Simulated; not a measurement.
# CuO: P on a O site

Aim: put P on a O site into a supercell of CuO, relax it, and see where its spin, its levels and any extra charge sit.

Method: DFT PBE, scalar-relativistic, plane waves, PAW.

1 further run of the same task is left out (it didn't finish).

## 1. The system as given

It takes space group Cccm (No. 66, orthorhombic). Conventional cell: a = 3.982 Å, b = 4.307 Å, c = 5.156 Å, α = 90.00°, β = 90.00°, γ = 90.00°. Cu (site symmetry 2/m) is surrounded by 4 O at 1.95 Å. O (site symmetry 222) has 4 Cu at 1.95 Å as nearest neighbours.

Structure file:

```
CELL_PARAMETERS angstrom
-7.96387 0.00000 0.00000
0.00000 -8.61420 0.00000
3.98194 4.30710 10.31186
ATOMIC_POSITIONS crystal
Cu 0.87500 0.37500 0.50000
Cu 0.62500 0.12500 0.50000
Cu 0.87500 0.37500 0.00000
Cu 0.62500 0.12500 0.00000
Cu 0.87500 0.87500 0.00000
Cu 0.37500 0.37500 0.50000
Cu 0.62500 0.62500 0.00000
Cu 0.87500 0.87500 0.50000
Cu 0.12500 0.12500 0.50000
Cu 0.37500 0.37500 0.00000
Cu 0.62500 0.62500 0.50000
Cu 0.12500 0.12500 0.00000
Cu 0.37500 0.87500 0.00000
Cu 0.12500 0.62500 0.00000
Cu 0.37500 0.87500 0.50000
Cu 0.12500 0.62500 0.50000
Cu 0.00000 0.25000 0.25000
Cu 0.75000 0.00000 0.25000
Cu 0.00000 0.25000 0.75000
Cu 0.75000 0.00000 0.75000
Cu 0.00000 0.75000 0.75000
Cu 0.50000 0.25000 0.25000
Cu 0.75000 0.50000 0.75000
Cu 0.00000 0.75000 0.25000
Cu 0.25000 0.00000 0.25000
Cu 0.50000 0.25000 0.75000
Cu 0.75000 0.50000 0.25000
Cu 0.25000 0.00000 0.75000
Cu 0.50000 0.75000 0.75000
Cu 0.25000 0.50000 0.75000
Cu 0.50000 0.75000 0.25000
Cu 0.25000 0.50000 0.25000
O 0.81250 0.06250 0.12500
O 0.81250 0.06250 0.62500
O 0.81250 0.56250 0.62500
O 0.31250 0.06250 0.12500
O 0.56250 0.31250 0.62500
O 0.81250 0.56250 0.12500
O 0.31250 0.06250 0.62500
O 0.56250 0.31250 0.12500
O 0.31250 0.56250 0.62500
O 0.56250 0.81250 0.12500
O 0.06250 0.31250 0.62500
O 0.31250 0.56250 0.12500
O 0.56250 0.81250 0.62500
O 0.06250 0.31250 0.12500
O 0.06250 0.81250 0.12500
O 0.06250 0.81250 0.62500
O 0.93750 0.18750 0.37500
O 0.93750 0.18750 0.87500
O 0.93750 0.68750 0.87500
O 0.43750 0.18750 0.37500
O 0.68750 0.43750 0.87500
O 0.93750 0.68750 0.37500
O 0.43750 0.18750 0.87500
O 0.68750 0.43750 0.37500
O 0.43750 0.68750 0.87500
O 0.68750 0.93750 0.37500
O 0.18750 0.43750 0.87500
O 0.43750 0.68750 0.37500
O 0.68750 0.93750 0.87500
O 0.18750 0.43750 0.37500
O 0.18750 0.93750 0.37500
O 0.18750 0.93750 0.87500
```

The runs take a perfect supercell of 64 atoms; the defect goes to fractional position (0.812, 0.062, 0.125).

## 2. The perfect supercell

The input, input.yaml:

```yaml
crystal:
  lattice:
    - [-7.963872, 0.0, 0.0]
    - [0.0, -8.6142, 0.0]
    - [3.981936, 4.3071, 10.311856]
  atoms:
    - { symbol: Cu, position: [0.875, 0.375, 0.5] }
    - { symbol: Cu, position: [0.625, 0.125, 0.5] }
    - { symbol: Cu, position: [0.875, 0.375, 0.0] }
    - { symbol: Cu, position: [0.625, 0.125, 0.0] }
    - { symbol: Cu, position: [0.875, 0.875, 0.0] }
    - { symbol: Cu, position: [0.375, 0.375, 0.5] }
    - { symbol: Cu, position: [0.625, 0.625, 0.0] }
    - { symbol: Cu, position: [0.875, 0.875, 0.5] }
    - { symbol: Cu, position: [0.125, 0.125, 0.5] }
    - { symbol: Cu, position: [0.375, 0.375, 0.0] }
    - { symbol: Cu, position: [0.625, 0.625, 0.5] }
    - { symbol: Cu, position: [0.125, 0.125, 0.0] }
    - { symbol: Cu, position: [0.375, 0.875, 0.0] }
    - { symbol: Cu, position: [0.125, 0.625, 0.0] }
    - { symbol: Cu, position: [0.375, 0.875, 0.5] }
    - { symbol: Cu, position: [0.125, 0.625, 0.5] }
    - { symbol: Cu, position: [0.0, 0.25, 0.25] }
    - { symbol: Cu, position: [0.75, 0.0, 0.25] }
    - { symbol: Cu, position: [0.0, 0.25, 0.75] }
    - { symbol: Cu, position: [0.75, 0.0, 0.75] }
    - { symbol: Cu, position: [0.0, 0.75, 0.75] }
    - { symbol: Cu, position: [0.5, 0.25, 0.25] }
    - { symbol: Cu, position: [0.75, 0.5, 0.75] }
    - { symbol: Cu, position: [0.0, 0.75, 0.25] }
    - { symbol: Cu, position: [0.25, 0.0, 0.25] }
    - { symbol: Cu, position: [0.5, 0.25, 0.75] }
    - { symbol: Cu, position: [0.75, 0.5, 0.25] }
    - { symbol: Cu, position: [0.25, 0.0, 0.75] }
    - { symbol: Cu, position: [0.5, 0.75, 0.75] }
    - { symbol: Cu, position: [0.25, 0.5, 0.75] }
    - { symbol: Cu, position: [0.5, 0.75, 0.25] }
    - { symbol: Cu, position: [0.25, 0.5, 0.25] }
    - { symbol: O, position: [0.8125, 0.0625, 0.125] }
    - { symbol: O, position: [0.8125, 0.0625, 0.625] }
    - { symbol: O, position: [0.8125, 0.5625, 0.625] }
    - { symbol: O, position: [0.3125, 0.0625, 0.125] }
    - { symbol: O, position: [0.5625, 0.3125, 0.625] }
    - { symbol: O, position: [0.8125, 0.5625, 0.125] }
    - { symbol: O, position: [0.3125, 0.0625, 0.625] }
    - { symbol: O, position: [0.5625, 0.3125, 0.125] }
    - { symbol: O, position: [0.3125, 0.5625, 0.625] }
    - { symbol: O, position: [0.5625, 0.8125, 0.125] }
    - { symbol: O, position: [0.0625, 0.3125, 0.625] }
    - { symbol: O, position: [0.3125, 0.5625, 0.125] }
    - { symbol: O, position: [0.5625, 0.8125, 0.625] }
    - { symbol: O, position: [0.0625, 0.3125, 0.125] }
    - { symbol: O, position: [0.0625, 0.8125, 0.125] }
    - { symbol: O, position: [0.0625, 0.8125, 0.625] }
    - { symbol: O, position: [0.9375, 0.1875, 0.375] }
    - { symbol: O, position: [0.9375, 0.1875, 0.875] }
    - { symbol: O, position: [0.9375, 0.6875, 0.875] }
    - { symbol: O, position: [0.4375, 0.1875, 0.375] }
    - { symbol: O, position: [0.6875, 0.4375, 0.875] }
    - { symbol: O, position: [0.9375, 0.6875, 0.375] }
    - { symbol: O, position: [0.4375, 0.1875, 0.875] }
    - { symbol: O, position: [0.6875, 0.4375, 0.375] }
    - { symbol: O, position: [0.4375, 0.6875, 0.875] }
    - { symbol: O, position: [0.6875, 0.9375, 0.375] }
    - { symbol: O, position: [0.1875, 0.4375, 0.875] }
    - { symbol: O, position: [0.4375, 0.6875, 0.375] }
    - { symbol: O, position: [0.6875, 0.9375, 0.875] }
    - { symbol: O, position: [0.1875, 0.4375, 0.375] }
    - { symbol: O, position: [0.1875, 0.9375, 0.375] }
    - { symbol: O, position: [0.1875, 0.9375, 0.875] }
basis:
  ecutwfc: 420
  fft_grid_basis: typed
kpoints:
  mp_grid: { grid: [2, 2, 2] }
hamiltonian:
  xc: pbe
  pseudopotentials: { kind: paw }
scf:
  occupations: { method: gaussian, width: 0.05 }
output:
  forces: true
  stress: false
  eigenvalues: true
  bader: false
  write_density: true
  volumetric_format: npy
```

The run is started by

```bash
$ dft run input.yaml --threads 8 --pin off --max-ram 16384MiB --backend cpu --events-out ev --progress --plain --runs-dir out
```

Output, shortened:

```text
Warning: RAYON_NUM_THREADS=8 ignored (pool sized by the plan → 8); use --threads N
[...]
Pseudopotentials: kind: paw
Pseudopotential: Cu, paw, valence charge 19, recommended cutoff 420 eV (normal), Cu.paw
Pseudopotential: O, paw, valence charge 6, recommended cutoff 420 eV (normal), O.paw
Functional definition: PBE
[...]
Crystal: 64 atoms, lattice volume = 707.418 Å³
Basis set: ecut = 420 eV, 13865 PW (Γ), exchange–correlation on 108×120×160 points (8 copies of the dense FFT grid, shifted against one another)
Bands: 480, of which v1, the nominal top of the filled ones, is band 400 counted from 1 (399 counted from 0)
Symmetry: 128 space group operations
Space group: Cccm (ITA 66), of the structure as read, at distance tolerance 8.9e-5 Å
k-points: 5 of 8
[...]
SCF iter   1: F=—  HF=-230120.988061 eV  |F-HF|=—  |Δ(HF+E_count)|=         —  Δρ=4.96e-3  dr2=6.26e-2  ethr=1.77e-3  ⟨swp⟩=5.0  Hψ=8285  notcnv=0  defer=163
[...]
SCF iter   8: F=-230120.981357 eV  HF=-230120.981357 eV  |F-HF|=1.51e-9  |Δ(HF+E_count)|=   6.81e-8  Δρ=8.32e-7  dr2=2.70e-9  ethr=1.25e-11  ⟨swp⟩=9.2  Hψ=9606  notcnv=0
[...]
SCF converged after 8 iterations
Free energy (F): -230120.981357 eV
[...]
E sigma→0 (E₀):  -230120.955679 eV
Entropy (-TS):   -0.051356 eV (-0.802 meV/atom)
Fermi energy:    10.891497 eV
[...]
--- Forces (eV/Å), atoms counted from 1 ---
  atom   1  Cu     0.00000000    -0.00000000     0.00000000
  atom   2  Cu     0.00000000    -0.00000000     0.00000000
  atom   3  Cu     0.00000000    -0.00000000    -0.00000000
  atom   4  Cu     0.00000000     0.00000000    -0.00000000
  atom   5  Cu     0.00000000     0.00000000     0.00000000
  atom   6  Cu    -0.00000000     0.00000000     0.00000000
  atom   7  Cu     0.00000000     0.00000000     0.00000000
  atom   8  Cu     0.00000000    -0.00000000     0.00000000
[...]
--- Band table (eV; the first three rows and the last of 5) ---
[...]
```

Run time: 37 s. Hardware: 8 threads of Arm Neoverse N1, shared host; peak memory 6.9 GiB.

## 3. Relaxing the defect cell


input.yaml: that of step 2 with these lines changed.

```diff
@@ -9,4 +9,4 @@
     - { symbol: Cu, position: [0.875, 0.375, 0.0] }
-    - { symbol: Cu, position: [0.625, 0.125, 0.0] }
-    - { symbol: Cu, position: [0.875, 0.875, 0.0] }
+    - { symbol: Cu, position: [0.6319135002, 0.1274522636, 0.0041892807], spin: 0.5 }
+    - { symbol: Cu, position: [0.8790328274, 0.8772902783, 0.0017522991], spin: 0.5 }
     - { symbol: Cu, position: [0.375, 0.375, 0.5] }
@@ -22,4 +22,4 @@
     - { symbol: Cu, position: [0.125, 0.625, 0.5] }
-    - { symbol: Cu, position: [0.0, 0.25, 0.25] }
-    - { symbol: Cu, position: [0.75, 0.0, 0.25] }
+    - { symbol: Cu, position: [-0.0038101057, 0.2504283624, 0.2473484304], spin: 0.5 }
+    - { symbol: Cu, position: [0.7486272747, 0.0005523375, 0.2542685996], spin: 0.5 }
     - { symbol: Cu, position: [0.0, 0.25, 0.75] }
@@ -38,3 +38,3 @@
     - { symbol: Cu, position: [0.25, 0.5, 0.25] }
-    - { symbol: O, position: [0.8125, 0.0625, 0.125] }
+    - { symbol: P, position: [0.811438466, 0.0612061238, 0.1245921271], spin: 0.5 }
     - { symbol: O, position: [0.8125, 0.0625, 0.625] }
@@ -45,5 +45,5 @@
     - { symbol: O, position: [0.3125, 0.0625, 0.625] }
-    - { symbol: O, position: [0.5625, 0.3125, 0.125] }
+    - { symbol: O, position: [0.5602035978, 0.301399009, 0.1214147046] }
     - { symbol: O, position: [0.3125, 0.5625, 0.625] }
-    - { symbol: O, position: [0.5625, 0.8125, 0.125] }
+    - { symbol: O, position: [0.5556524128, 0.8158042031, 0.121715415] }
     - { symbol: O, position: [0.0625, 0.3125, 0.625] }
@@ -51,6 +51,6 @@
     - { symbol: O, position: [0.5625, 0.8125, 0.625] }
-    - { symbol: O, position: [0.0625, 0.3125, 0.125] }
-    - { symbol: O, position: [0.0625, 0.8125, 0.125] }
+    - { symbol: O, position: [0.0589575234, 0.3174922109, 0.1245072968] }
+    - { symbol: O, position: [0.0658338581, 0.8139506306, 0.1288238626] }
     - { symbol: O, position: [0.0625, 0.8125, 0.625] }
-    - { symbol: O, position: [0.9375, 0.1875, 0.375] }
+    - { symbol: O, position: [0.9402131131, 0.1901537023, 0.3767005164] }
     - { symbol: O, position: [0.9375, 0.1875, 0.875] }
@@ -66,3 +66,3 @@
     - { symbol: O, position: [0.4375, 0.6875, 0.375] }
-    - { symbol: O, position: [0.6875, 0.9375, 0.875] }
+    - { symbol: O, position: [0.6876837163, 0.9359610653, 0.8744432194] }
     - { symbol: O, position: [0.1875, 0.4375, 0.375] }
@@ -70,2 +70,4 @@
     - { symbol: O, position: [0.1875, 0.9375, 0.875] }
+magnetization:
+  spin_polarized: true
 basis:
@@ -83,5 +85,10 @@
   stress: false
-  eigenvalues: true
+  eigenvalues: false
   bader: false
-  write_density: true
+  write_density: false
   volumetric_format: npy
+  populations: true
+relax:
+  adjacent_minimum: "off"
+  max_steps: 30
+  f_tol: 0.05
```

The run is started by

```bash
$ dft run input.yaml --threads 8 --pin off --max-ram 16384MiB --backend cpu --events-out ev --progress --plain --runs-dir out
```

Output:

```text
settings of this run that can trade accuracy for cost: output.eigenvalues: false. Do not mix this run's numbers with those of runs without the same settings; the input reference describes each key
Warning: RAYON_NUM_THREADS=8 ignored (pool sized by the plan → 8); use --threads N
Engine: dft, aarch64-unknown-linux-gnu
[... 2 set-up lines as earlier in the session ...]
Pseudopotential: P, paw, valence charge 5, recommended cutoff 420 eV (normal), P.paw
[... 2 set-up lines as earlier in the session ...]
  parameter kappa = 0.804
  parameter beta = 0.06672455060314922
  exchange = pbe_x(kappa = kappa, mu = beta*pi^2/3)
  correlation = pbe_c(beta = beta)
Crystal: 64 atoms, lattice volume = 707.418 Å³
Basis set: ecut = 420 eV, 13865 PW (Γ), exchange–correlation on 108×120×160 points (8 copies of the dense FFT grid, shifted against one another)
Bands: 481, of which v1, the nominal top of the filled ones, is band 400 counted from 1 (399 counted from 0)
Symmetry: 1 space group operations
Space group: P1 (ITA 1), of the structure as read, at distance tolerance 8.9e-5 Å
Magnetic group: BNS 1.1 (UNI 1), of the structure as read, at distance tolerance 8.9e-5 Å
k-points: 8
Non-local potential: Cu, projectors of the file, l = 0: 3, l = 1: 2, l = 2: 3, l = 3: 1
Non-local potential: P, projectors of the file, l = 0: 2, l = 1: 2, l = 2: 2
Non-local potential: O, projectors of the file, l = 0: 2, l = 1: 2, l = 2: 1
PAW form: soft (Blöchl's): semilocal exchange-correlation on the pseudo side does not see the compensation charge
PAW one-centre angular grid: Cu, 590 points (default); XC on 64 Gauss nodes
PAW one-centre angular grid: P, 110 points (default); XC on 64 Gauss nodes
PAW one-centre angular grid: O, 110 points (default); XC on 64 Gauss nodes
Initial density: superposition of atomic densities (chi_scale 0.1, normalization cell, long waves kept (reshape's long-wave potential 0.51 eV rms))
Starting moments: Σ|m| = 2.5 μB on 5 of 64 sites
Initial wavefunctions: pseudopotential atomic-orbital guess
Functional: x = pbe(κ = 0.804, μ = 0.2195149727645171), c = pbe(β = 0.06672455060314922)
SCF iter   1: F=—  HF=-230312.890377 eV  |F-HF|=—  |Δ(HF+E_count)|=         —  Δρ=5.13e-2 (↑4.01e-2 ↓5.13e-2)  dr2=1.22e2  dr2_m=1.90e0  M=0.197 μB ∫|m|=0.371 μB  β_m=0.30  ethr=3.10e-3  ⟨swp⟩=5.0  Hψ=27603  notcnv=0  defer=241
preconditioner: auto → Kerker (q_TF=auto, 2.784 Å⁻¹)  [metal: Δε(μ)=0.007 eV  Ē_g=11.101 eV  σ=0.050 eV  W_gap=0.08  n_scr=256 (ndim 8)  ℏωp=32.5 eV  f_vac=0.005  D(μ)=33.16/eV (n_scr^D=300)]
spin=Collinear: Kerker preconditioning applied to the charge; magnetization (m = ρ↑ − ρ↓) channel mixes plain (no charge-response kernel on spin).
SCF iter   2: F=—  HF=-230310.514761 eV  |F-HF|=—  |Δ(HF+E_count)|=    2.38e0  Δρ=3.84e-2 (↑3.84e-2 ↓3.38e-2)  dr2=3.53e1  dr2_m=6.78e-1  M=0.326 μB ∫|m|=0.733 μB  β_m=0.30  ethr=3.10e-3  ⟨swp⟩=2.0  Hψ=11458  notcnv=0  defer=1106
SCF iter   3: F=—  HF=-230310.947136 eV  |F-HF|=—  |Δ(HF+E_count)|=   4.32e-1  Δρ=3.90e-2 (↑3.78e-2 ↓3.90e-2)  dr2=8.09e1  dr2_m=4.28e-1  M=0.321 μB ∫|m|=0.600 μB  β_m=0.30  ethr=3.10e-3  ⟨swp⟩=2.6  Hψ=16303  notcnv=0  defer=1104
SCF iter   4: F=—  HF=-230308.532258 eV  |F-HF|=—  |Δ(HF+E_count)|=    2.41e0  Δρ=1.46e-2 (↑1.32e-2 ↓1.46e-2)  dr2=6.74e0  dr2_m=2.51e-1  M=0.228 μB ∫|m|=0.466 μB  β_m=0.30  ethr=3.10e-3  ⟨swp⟩=3.0  Hψ=14130  notcnv=0  defer=1083
SCF iter   5: F=—  HF=-230308.256206 eV  |F-HF|=—  |Δ(HF+E_count)|=   2.76e-1  Δρ=1.76e-2 (↑1.76e-2 ↓1.47e-2)  dr2=6.11e0  dr2_m=1.41e-1  M=0.182 μB ∫|m|=0.377 μB  β_m=0.30  ethr=8.44e-4  ⟨swp⟩=3.2  Hψ=11747  notcnv=0  defer=1056
SCF iter   6: F=—  HF=-230307.858017 eV  |F-HF|=—  |Δ(HF+E_count)|=   3.98e-1  Δρ=8.73e-3 (↑8.73e-3 ↓5.61e-3)  dr2=1.53e0  dr2_m=8.68e-2  M=0.152 μB ∫|m|=0.322 μB  β_m=0.30  ethr=7.65e-4  ⟨swp⟩=2.1  Hψ=7745  notcnv=0  defer=1042
[... 151 lines left out ...]
  atom  18  Cu     0.07758811     0.06494861     0.06758004
  atom  19  Cu    -0.00882192    -0.00731425    -0.00495032
  atom  20  Cu     0.00133436     0.00758606    -0.00226720
  atom  21  Cu    -0.00876025    -0.00373125    -0.01106610
  atom  22  Cu     0.00218565    -0.00361854     0.00664502
  atom  23  Cu    -0.02318907    -0.00440803    -0.01255355
  atom  24  Cu    -0.00875971     0.00214936     0.00891827
  atom  25  Cu    -0.00210707     0.00062523     0.01503978
  atom  26  Cu     0.02095460     0.00626766    -0.01345404
  atom  27  Cu     0.00462328    -0.00759187     0.00796785
  atom  28  Cu     0.01585859    -0.00055728    -0.01116769
  atom  29  Cu    -0.00614266    -0.00543001    -0.00335692
  atom  30  Cu     0.01161325     0.01434554    -0.00956165
  atom  31  Cu    -0.00937703    -0.01078952     0.02437934
  atom  32  Cu     0.00633832     0.00972901     0.01508491
  atom  33  P      0.00268874     0.00649821     0.00632508
  atom  34  O     -0.01602495    -0.00207642     0.01235789
  atom  35  O      0.01380564     0.00109330    -0.00732474
  atom  36  O     -0.00881251     0.00000749     0.00064638
  atom  37  O      0.00782361     0.00240748     0.01057148
  atom  38  O     -0.01083099     0.00331326     0.00662843
  atom  39  O     -0.02133659     0.00485039    -0.01101757
  atom  40  O      0.00265017    -0.02112307    -0.00106267
  atom  41  O      0.01347031    -0.00497817     0.01905235
  atom  42  O     -0.03118028     0.02197205     0.03848605
  atom  43  O     -0.00488323    -0.00387121     0.01287367
  atom  44  O      0.00765380    -0.00353860    -0.00132427
  atom  45  O      0.00526824    -0.00009811    -0.01626432
  atom  46  O     -0.00553596     0.00369415     0.01893126
  atom  47  O      0.01398048     0.00515055    -0.03038256
  atom  48  O     -0.00237989    -0.00164233    -0.01743504
  atom  49  O      0.01010805     0.01514434    -0.01293431
  atom  50  O     -0.00816225    -0.01089342     0.01528191
  atom  51  O      0.02142957    -0.00760432    -0.00262087
  atom  52  O     -0.00340625     0.00115785    -0.00300494
  atom  53  O     -0.00025372    -0.00341126     0.00127264
  atom  54  O      0.00492447     0.00775475    -0.00706070
  atom  55  O     -0.00591601     0.00554742     0.00757878
  atom  56  O      0.01264874    -0.01039477    -0.01395339
  atom  57  O      0.01618546     0.00273227     0.02627745
  atom  58  O     -0.01735717    -0.01407898     0.00281649
  atom  59  O     -0.00470566     0.00358396    -0.00394758
  atom  60  O      0.00710620     0.00127914     0.00374917
  atom  61  O     -0.01388377     0.02034316     0.00635770
  atom  62  O      0.01877460     0.00941992    -0.01156895
  atom  63  O     -0.00733143     0.00970431    -0.02426766
  atom  64  O      0.00419963    -0.00712167     0.00458605
  max |Σ_I F_I| component: 1.61e-4 eV/Å
End of that report.
Error: did not converge after 100 iterations: dr2 = 4.12e-6 (threshold 1.00e-7), under the density mixer `msr1`, which `scf.mixing.algorithm: auto` chose by the deck's other keys (type `scf.mixing.algorithm: msr1` to keep it); raise `scf.max_iter`, which need not help a stalled SCF, or adjust the mixing (`scf.mixing`) or, under a smearing, its width (`scf.occupations.width`, in either direction: another width is another result); this run sums exchange and correlation on more points than the dense box has (`basis.xc_grid`), where a deck that converges on the dense box may not converge: try another level (where the key is left out runs that use forces, runs that use the stress, dielectric runs by a finite field, finite-displacement phonons, runs of phonons.displacement_patterns under a GGA or a meta-GGA, phonons by method: dfpt, dielectric runs by the response, runs on support functions, runs on PAW files under a meta-GGA or a hybrid on one, runs at kind: all_electron or under a hybrid on a GGA, runs under a text's formulas of a gradient, and runs on PAW files that evaluate rPW86 or Becke's exchange or LYP's correlation can take a finer level, which can go by the root key accuracy; a number is taken as typed), or, where it is served, `1`, the dense box, on which forces and the stress change with where the atoms sit on the grid; a lower level also moves a field's Born charges, by the response (dielectric, § Limitations, in the input reference) or by a finite field; under a meta-GGA, try another mixer (`scf.mixing.algorithm: anderson` or `broyden`); mind that the stability of the state on which such a run converges can go unchecked at the default of `scf.lower_state_search`; see `basis.xc_grid`, Limitations — the other mixer that `auto` picks from is left to try (`scf.mixing.algorithm: broyden`); it can need more iterations, either can converge an SCF that the other leaves open, and the two can end on different states; the input reference at `scf.mixing.algorithm` says more, and from which start to try it
```

It took 60 min on 8 threads of Arm Neoverse N1, shared host; peak memory 12 GiB.

```csv
step,energy from step 1 (eV),largest force component (eV/Å)
1,0.000,3.999
2,-1.439,1.653
3,-1.826,0.085
```

The walk ended before the forces met the tolerance; the lowest geometry on it is used below, as a partly relaxed defect.

[end of part 1 of 2]
